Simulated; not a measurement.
**GaP₂H (singlet): correlated methods under varied settings**

Aim: run GaP₂H (singlet) at one geometry under a spread of methods and options, and see what each costs and gives.

The runs use an electronic-structure code, Gaussian basis; the settings change from run to run.

22 further runs of the same task are left out: 6 for a known fault of the program, 4 that didn't finish, 12 set aside as unsound or not needed.

## Step 1: The geometry

The geometry is a PBE0/def2-TZVP stationary point (not a proven minimum) of the parent state, kept for this charge and spin. No spin-orbit coupling is included. The filled d shell of Ga may be among the frozen orbitals whatever the setting's name suggests; the logs give the count.

4 atoms, charge 0, spin multiplicity 1.

Atoms are counted from 1 here; the program's logs count them from 0.

Bond lengths: Ga1–P2 2.309 Å, P2–P3 2.097 Å, P3–H4 1.426 Å. Angles: Ga1–P2–P3 102.4°, P2–P3–H4 91.5°.

## Step 2: HF/6-31G*

in.yaml

```yaml
crystal:
  periodic: [false, false, false]
  atoms:
    - {symbol: Ga, position_ang: [0.000000, -0.177541, 1.298000]}
    - {symbol: P, position_ang: [0.000000, 0.970946, -0.705002]}
    - {symbol: P, position_ang: [0.000000, -0.582598, -2.112914]}
    - {symbol: H, position_ang: [0.000000, 0.347362, -3.193620]}
basis:
  gaussian: {orbitals: "6-31G*"}
magnetization: {spin_polarized: true, initial_magnetization: 0}
hamiltonian: {xc: hf}
output: {forces: true, orbitals: {seedname: orbitals}}
```

The run is started by

```console
$ dft run in.yaml --threads 1 --pin off --events-out ev --progress --plain --max-ram 2393MiB
```

Log, shortened:

```text
Functional definition: HF
  name "HF"
  cite "Fock, Z. Phys. 61, 126 (1930) doi:10.1007/BF01340294"
  parent pbe
[...]
675 factors; integrals over basis functions are off by at most 8.6e-4 eV
[...]
mean field -70884.90893918 eV, -2604.9723559980 hartree, gradient 1.3e-7 eV, S^2 0.629213; 9 other end points of the search recorded, 0 dependent functions left out
[...]
reference -70884.90893918 eV, -2604.9723559980 hartree; 31, 31 occupied and 44, 44 virtual orbitals, 675 factors
WARN: the results are in doubt because the forces break the atoms' symmetry
Total energy: -70884.90893918 eV, -2604.9723559980 hartree
Atom 0 at     0.000000    -0.177541     1.298000 Å, force     0.006380    -0.910654     1.410057 eV/Å
Atom 1 at     0.000000     0.970946    -0.705002 Å, force    -0.007708     1.034762    -0.976496 eV/Å
Atom 2 at     0.000000    -0.582598    -2.112914 Å, force    -0.008770     0.559393    -0.471446 eV/Å
Atom 3 at     0.000000     0.347362    -3.193620 Å, force     0.010097    -0.683501     0.037884 eV/Å
Dipole moment:    -0.026006    -0.028753     0.027288 e Å
In doubt: the forces break the atoms' symmetry
```

It took 16 s on 1 thread of Arm Neoverse V2, shared host.

From the report: ⟨S²⟩ of the determinant 0.629 (pure singlet: 0.00). The determinant is far from a pure spin state, so its energy mixes those of several spin states (harmless only where they are near-degenerate, as at dissociation). Mind the lines of doubt at the end of the log.

## Step 3: BCCD(T)/cc-pVDZ

Changes to in.yaml since step 2:

```diff
@@ -8,5 +8,6 @@
 basis:
-  gaussian: {orbitals: "6-31G*"}
-magnetization: {spin_polarized: true, initial_magnetization: 0}
-hamiltonian: {xc: hf}
-output: {forces: true, orbitals: {seedname: orbitals}}
+  gaussian: {orbitals: cc-pVDZ}
+magnetization: {spin_polarized: false}
+hamiltonian: {xc: {name: PBE}}
+correlation: {method: bccd_t, electrons: valence, diis_vectors: 12}
+scf: {lower_state_search: full}
```

The command is unchanged.

Log, shortened:

```text
Functional definition: PBE
  name "PBE"
  cite "Perdew, Burke & Ernzerhof, Phys. Rev. Lett. 77, 3865 (1996) doi:10.1103/PhysRevLett.77.3865"
  parent pbe
[...]
753 factors; integrals over basis functions are off by at most 1.2e-3 eV
[...]
mean field -70953.79585665 eV, -2607.5039035215 hartree, gradient 3.3e-6 eV, S^2 0.000000; 4 other end points of the search recorded, 0 dependent functions left out
19 core orbitals not correlated: weight in the atoms' cores, before any rotation towards them, 1.000 or more for the frozen orbitals, at most 0.000 for the correlated occupied ones
reference -70891.42551721 eV, -2605.2118358234 hartree; 12, 12 occupied and 37, 37 virtual orbitals, 753 factors
second order -8.72650089 eV of doubles, -0.69818712 eV of singles
cycle   1  -9.41759673 eV  change   -1.7e-2 eV  update   1.1e-1
[...]
cycle  11  -9.89569503 eV  change   -1.8e-6 eV  update   1.5e-5
perturbative correction -0.48500930 eV, -0.0178237632 hartree
Total energy: -70901.80622154 eV, -2605.5933196713 hartree
```

Wall time 6.5 s (1 thread of Arm Neoverse V2, shared host).

From the report: correlation -10.3807 eV; largest double amplitude 0.14.

## Step 4: MP2 on RHF/6-31G*

Changes to in.yaml since step 3:

```diff
@@ -8,6 +8,5 @@
 basis:
-  gaussian: {orbitals: cc-pVDZ}
+  gaussian: {orbitals: "6-31G*", fitting: {mean_field: def2-universal-jkfit}, point_charges: [{charge: -1.00, position_ang: [4.626, -0.595, 0.304]}]}
 magnetization: {spin_polarized: false}
-hamiltonian: {xc: {name: PBE}}
-correlation: {method: bccd_t, electrons: valence, diis_vectors: 12}
-scf: {lower_state_search: full}
+correlation: {method: mp2, electrons: outside_noble_gas}
+output: {forces: true}
```

The command is unchanged.

Log, shortened:

```text
Functional definition: HF
  name "HF"
  cite "Fock, Z. Phys. 61, 126 (1930) doi:10.1007/BF01340294"
  parent pbe
[...]
540 factors; integrals over basis functions are off by at most 8.9e-2 eV
[...]
mean field -70884.80600088 eV, -2604.9685730852 hartree, gradient 1.3e-6 eV, S^2 0.000000; 2 other end points of the search recorded, 0 dependent functions left out; unrestricted orbitals would lower it
24 core orbitals not correlated: weight in the atoms' cores, before any rotation towards them, 0.998 or more for the frozen orbitals, at most 0.001 for the correlated occupied ones
reference -70884.80600088 eV, -2604.9685730852 hartree; 7, 7 occupied and 44, 44 virtual orbitals, 540 factors
second order -6.95290995 eV of doubles, -0.00000000 eV of singles
[...]
Total energy: -70891.75891083 eV, -2605.2240878130 hartree
Atom 0 at     0.000000    -0.177541     1.298000 Å, force     0.096484    -0.932111     1.126279 eV/Å
Atom 1 at     0.000000     0.970946    -0.705002 Å, force     0.059545     0.402483    -1.609744 eV/Å
Atom 2 at     0.000000    -0.582598    -2.112914 Å, force     0.052063     0.806035     0.683766 eV/Å
Atom 3 at     0.000000     0.347362    -3.193620 Å, force    -0.059136    -0.293362    -0.225556 eV/Å
Dipole moment:     0.313325    -0.075802     0.012225 e Å
```

Run time: 2.3 s. Hardware: 1 thread of Arm Neoverse V2, shared host.

## Step 5: MP2 on RHF/6-31G*

in.yaml

```yaml
crystal:
  periodic: [false, false, false]
  atoms:
    - {symbol: Ga, position_ang: [0.000000, -0.177541, 1.298000]}
    - {symbol: P, position_ang: [0.000000, 0.970946, -0.705002]}
    - {symbol: P, position_ang: [0.000000, -0.582598, -2.112914]}
    - {symbol: H, position_ang: [0.000000, 0.347362, -3.193620]}
basis:
  gaussian: {orbitals: "6-31G*", point_charges: [{charge: 1.00, position_ang: [4.874, -0.686, 0.102]}]}
magnetization: {spin_polarized: false}
correlation: {method: mp2, electrons: valence}
output: {forces: true}
```

Same command.

Log, shortened:

```text
Functional definition: HF
  name "HF"
  cite "Fock, Z. Phys. 61, 126 (1930) doi:10.1007/BF01340294"
  parent pbe
[...]
675 factors; integrals over basis functions are off by at most 8.6e-4 eV
[...]
mean field -70884.56520194 eV, -2604.9597238872 hartree, gradient 3.9e-6 eV, S^2 0.000000; 1 other end points of the search recorded, 0 dependent functions left out; unrestricted orbitals would lower it
19 core orbitals not correlated: weight in the atoms' cores, before any rotation towards them, 1.000 or more for the frozen orbitals, at most 0.000 for the correlated occupied ones
reference -70884.56520194 eV, -2604.9597238872 hartree; 12, 12 occupied and 44, 44 virtual orbitals, 675 factors
second order -12.17909086 eV of doubles, -0.00000000 eV of singles
[...]
Total energy: -70896.74429280 eV, -2605.4072972211 hartree
Atom 0 at     0.000000    -0.177541     1.298000 Å, force     0.065221    -0.837336     0.891610 eV/Å
Atom 1 at     0.000000     0.970946    -0.705002 Å, force    -0.061474     0.458722    -1.317245 eV/Å
Atom 2 at     0.000000    -0.582598    -2.112914 Å, force    -0.061551     0.733389     0.572286 eV/Å
Atom 3 at     0.000000     0.347362    -3.193620 Å, force     0.076932    -0.355686    -0.148785 eV/Å
Dipole moment:    -0.306501    -0.001466    -0.092205 e Å
```

Run time: 2.6 s. Hardware: 1 thread of Arm Neoverse V2, shared host.

## Step 6: BCCD on RHF/6-31G

Changes to in.yaml since step 5:

```diff
@@ -8,5 +8,5 @@
 basis:
-  gaussian: {orbitals: "6-31G*", point_charges: [{charge: 1.00, position_ang: [4.874, -0.686, 0.102]}]}
+  gaussian: {orbitals: 6-31G}
 magnetization: {spin_polarized: false}
-correlation: {method: mp2, electrons: valence}
-output: {forces: true}
+hamiltonian: {pseudopotentials: {relativity: scalar}}
+correlation: {method: bccd, electrons: valence}
```

Same command.

Log, shortened:

```text
Functional definition: HF
  name "HF"
  cite "Fock, Z. Phys. 61, 126 (1930) doi:10.1007/BF01340294"
  parent pbe
[...]
572 factors; integrals over basis functions are off by at most 2.5e-4 eV
[...]
mean field -71335.64094037 eV, -2621.5364515247 hartree, gradient 7.3e-6 eV, S^2 0.000000; 2 other end points of the search recorded, 0 dependent functions left out; unrestricted orbitals would lower it
determinant -71335.64094037 eV, -2621.5364515247 hartree, with singles and doubles -71344.66691762 eV, -2621.8681500704 hartree
determinant -71332.20175166 eV, -2621.4100636705 hartree, with singles and doubles -71341.43324420 eV, -2621.7493147640 hartree
19 core orbitals not correlated: weight in the atoms' cores, before any rotation towards them, 1.000 or more for the frozen orbitals, at most 0.000 for the correlated occupied ones
reference -71335.64094037 eV, -2621.5364515247 hartree; 12, 12 occupied and 26, 26 virtual orbitals, 572 factors
second order -8.72467571 eV of doubles, -0.00000000 eV of singles
cycle   1  -9.00893666 eV  change    1.7e-2 eV  update   4.4e-3
[...]
cycle   9  -9.00761722 eV  change    7.5e-6 eV  update   4.1e-6
Total energy: -71344.64855760 eV, -2621.8674753521 hartree
Relativity: scalar
```

Run time: 2 s. Hardware: 1 thread of Arm Neoverse V2, shared host.

From the report: correlation -9.0076 eV; largest double amplitude 0.18.

## Step 7: CCSD/6-31G

Changes to in.yaml since step 6:

```diff
@@ -10,3 +10,4 @@
 magnetization: {spin_polarized: false}
-hamiltonian: {pseudopotentials: {relativity: scalar}}
-correlation: {method: bccd, electrons: valence}
+hamiltonian: {xc: {name: r2SCAN}}
+correlation: {method: ccsd, electrons: valence}
+output: {forces: true}
```

Launched as before.

Log, shortened:

```text
Functional definition: r2SCAN
  name "r2SCAN"
  cite "Furness, Kaplan, Ning, Perdew & Sun, J. Phys. Chem. Lett. 11, 8208 (2020) doi:10.1021/acs.jpclett.0c02405"
  cite "Furness, Kaplan, Ning, Perdew & Sun, J. Phys. Chem. Lett. 11, 9248 (2020) doi:10.1021/acs.jpclett.0c03077"
  parent r2scan
[...]
565 factors; integrals over basis functions are off by at most 2.5e-4 eV
[...]
mean field -70956.94417040 eV, -2607.6196019179 hartree, gradient 9.3e-6 eV, S^2 0.000000; 4 other end points of the search recorded, 0 dependent functions left out; unrestricted orbitals would lower it
19 core orbitals not correlated: weight in the atoms' cores, before any rotation towards them, 1.000 or more for the frozen orbitals, at most 0.000 for the correlated occupied ones
reference -70880.86264270 eV, -2604.8236573448 hartree; 12, 12 occupied and 26, 26 virtual orbitals, 565 factors
second order -9.05457118 eV of doubles, -0.31475796 eV of singles
cycle   1  -8.89403695 eV  change    4.6e-1 eV  update   9.8e-2
[...]
cycle  13  -9.36988104 eV  change   -6.3e-7 eV  update   1.1e-6
[...]
Total energy: -70890.23252373 eV, -2605.1679941218 hartree
Atom 0 at     0.000000    -0.177541     1.298000 Å, force     0.000000    -1.154562     2.007391 eV/Å
Atom 1 at     0.000000     0.970946    -0.705002 Å, force    -0.000000     2.252763    -0.449533 eV/Å
Atom 2 at     0.000000    -0.582598    -2.112914 Å, force    -0.000000    -1.114399    -0.591509 eV/Å
Atom 3 at     0.000000     0.347362    -3.193620 Å, force     0.000000     0.016199    -0.966348 eV/Å
Dipole moment:    -0.000000    -0.109444     0.136857 e Å
```

Wall time 15 s (1 thread of Arm Neoverse V2, shared host).

From the report: correlation -9.3699 eV; T1 0.015; largest double amplitude 0.18. The orbitals are Kohn-Sham ones, so correlation energy and T1 don't compare with those on Hartree-Fock orbitals.

## Step 8: All runs side by side

 † marks a result that the program doubts.

| level | correlated | functions | energy (eV) | time |
| --- | --- | --- | --- | --- |
| HF/6-31G* † |  | 75 | -70884.9089 | 16 s |
| BCCD(T)/cc-pVDZ (on PBE orbitals) | valence | 68 | -70901.8062 | 6.5 s |
| MP2 on RHF/6-31G* (beside a point charge) | outside noble gas | 75 | -70891.7589 | 2.3 s |
| MP2 on RHF/6-31G* (beside a point charge) | valence | 75 | -70896.7443 | 2.6 s |
| BCCD on RHF/6-31G (relativity set) | valence | 57 | -71344.6486 | 2 s |
| CCSD/6-31G (on r2SCAN orbitals) | valence | 57 | -70890.2325 | 15 s |

## Step 9: Summary of results

```
quantity                                    value
    runs                                        6
quickest  BCCD on RHF/6-31G (relativity set), 2 s
 slowest                        HF/6-31G* †, 16 s
```

In words: Total energies in different bases, with other cores or another treatment of relativity can't be set against each other. HF/6-31G* † took 8 times as long as BCCD on RHF/6-31G (relativity set); the jobs differ in more than the method.
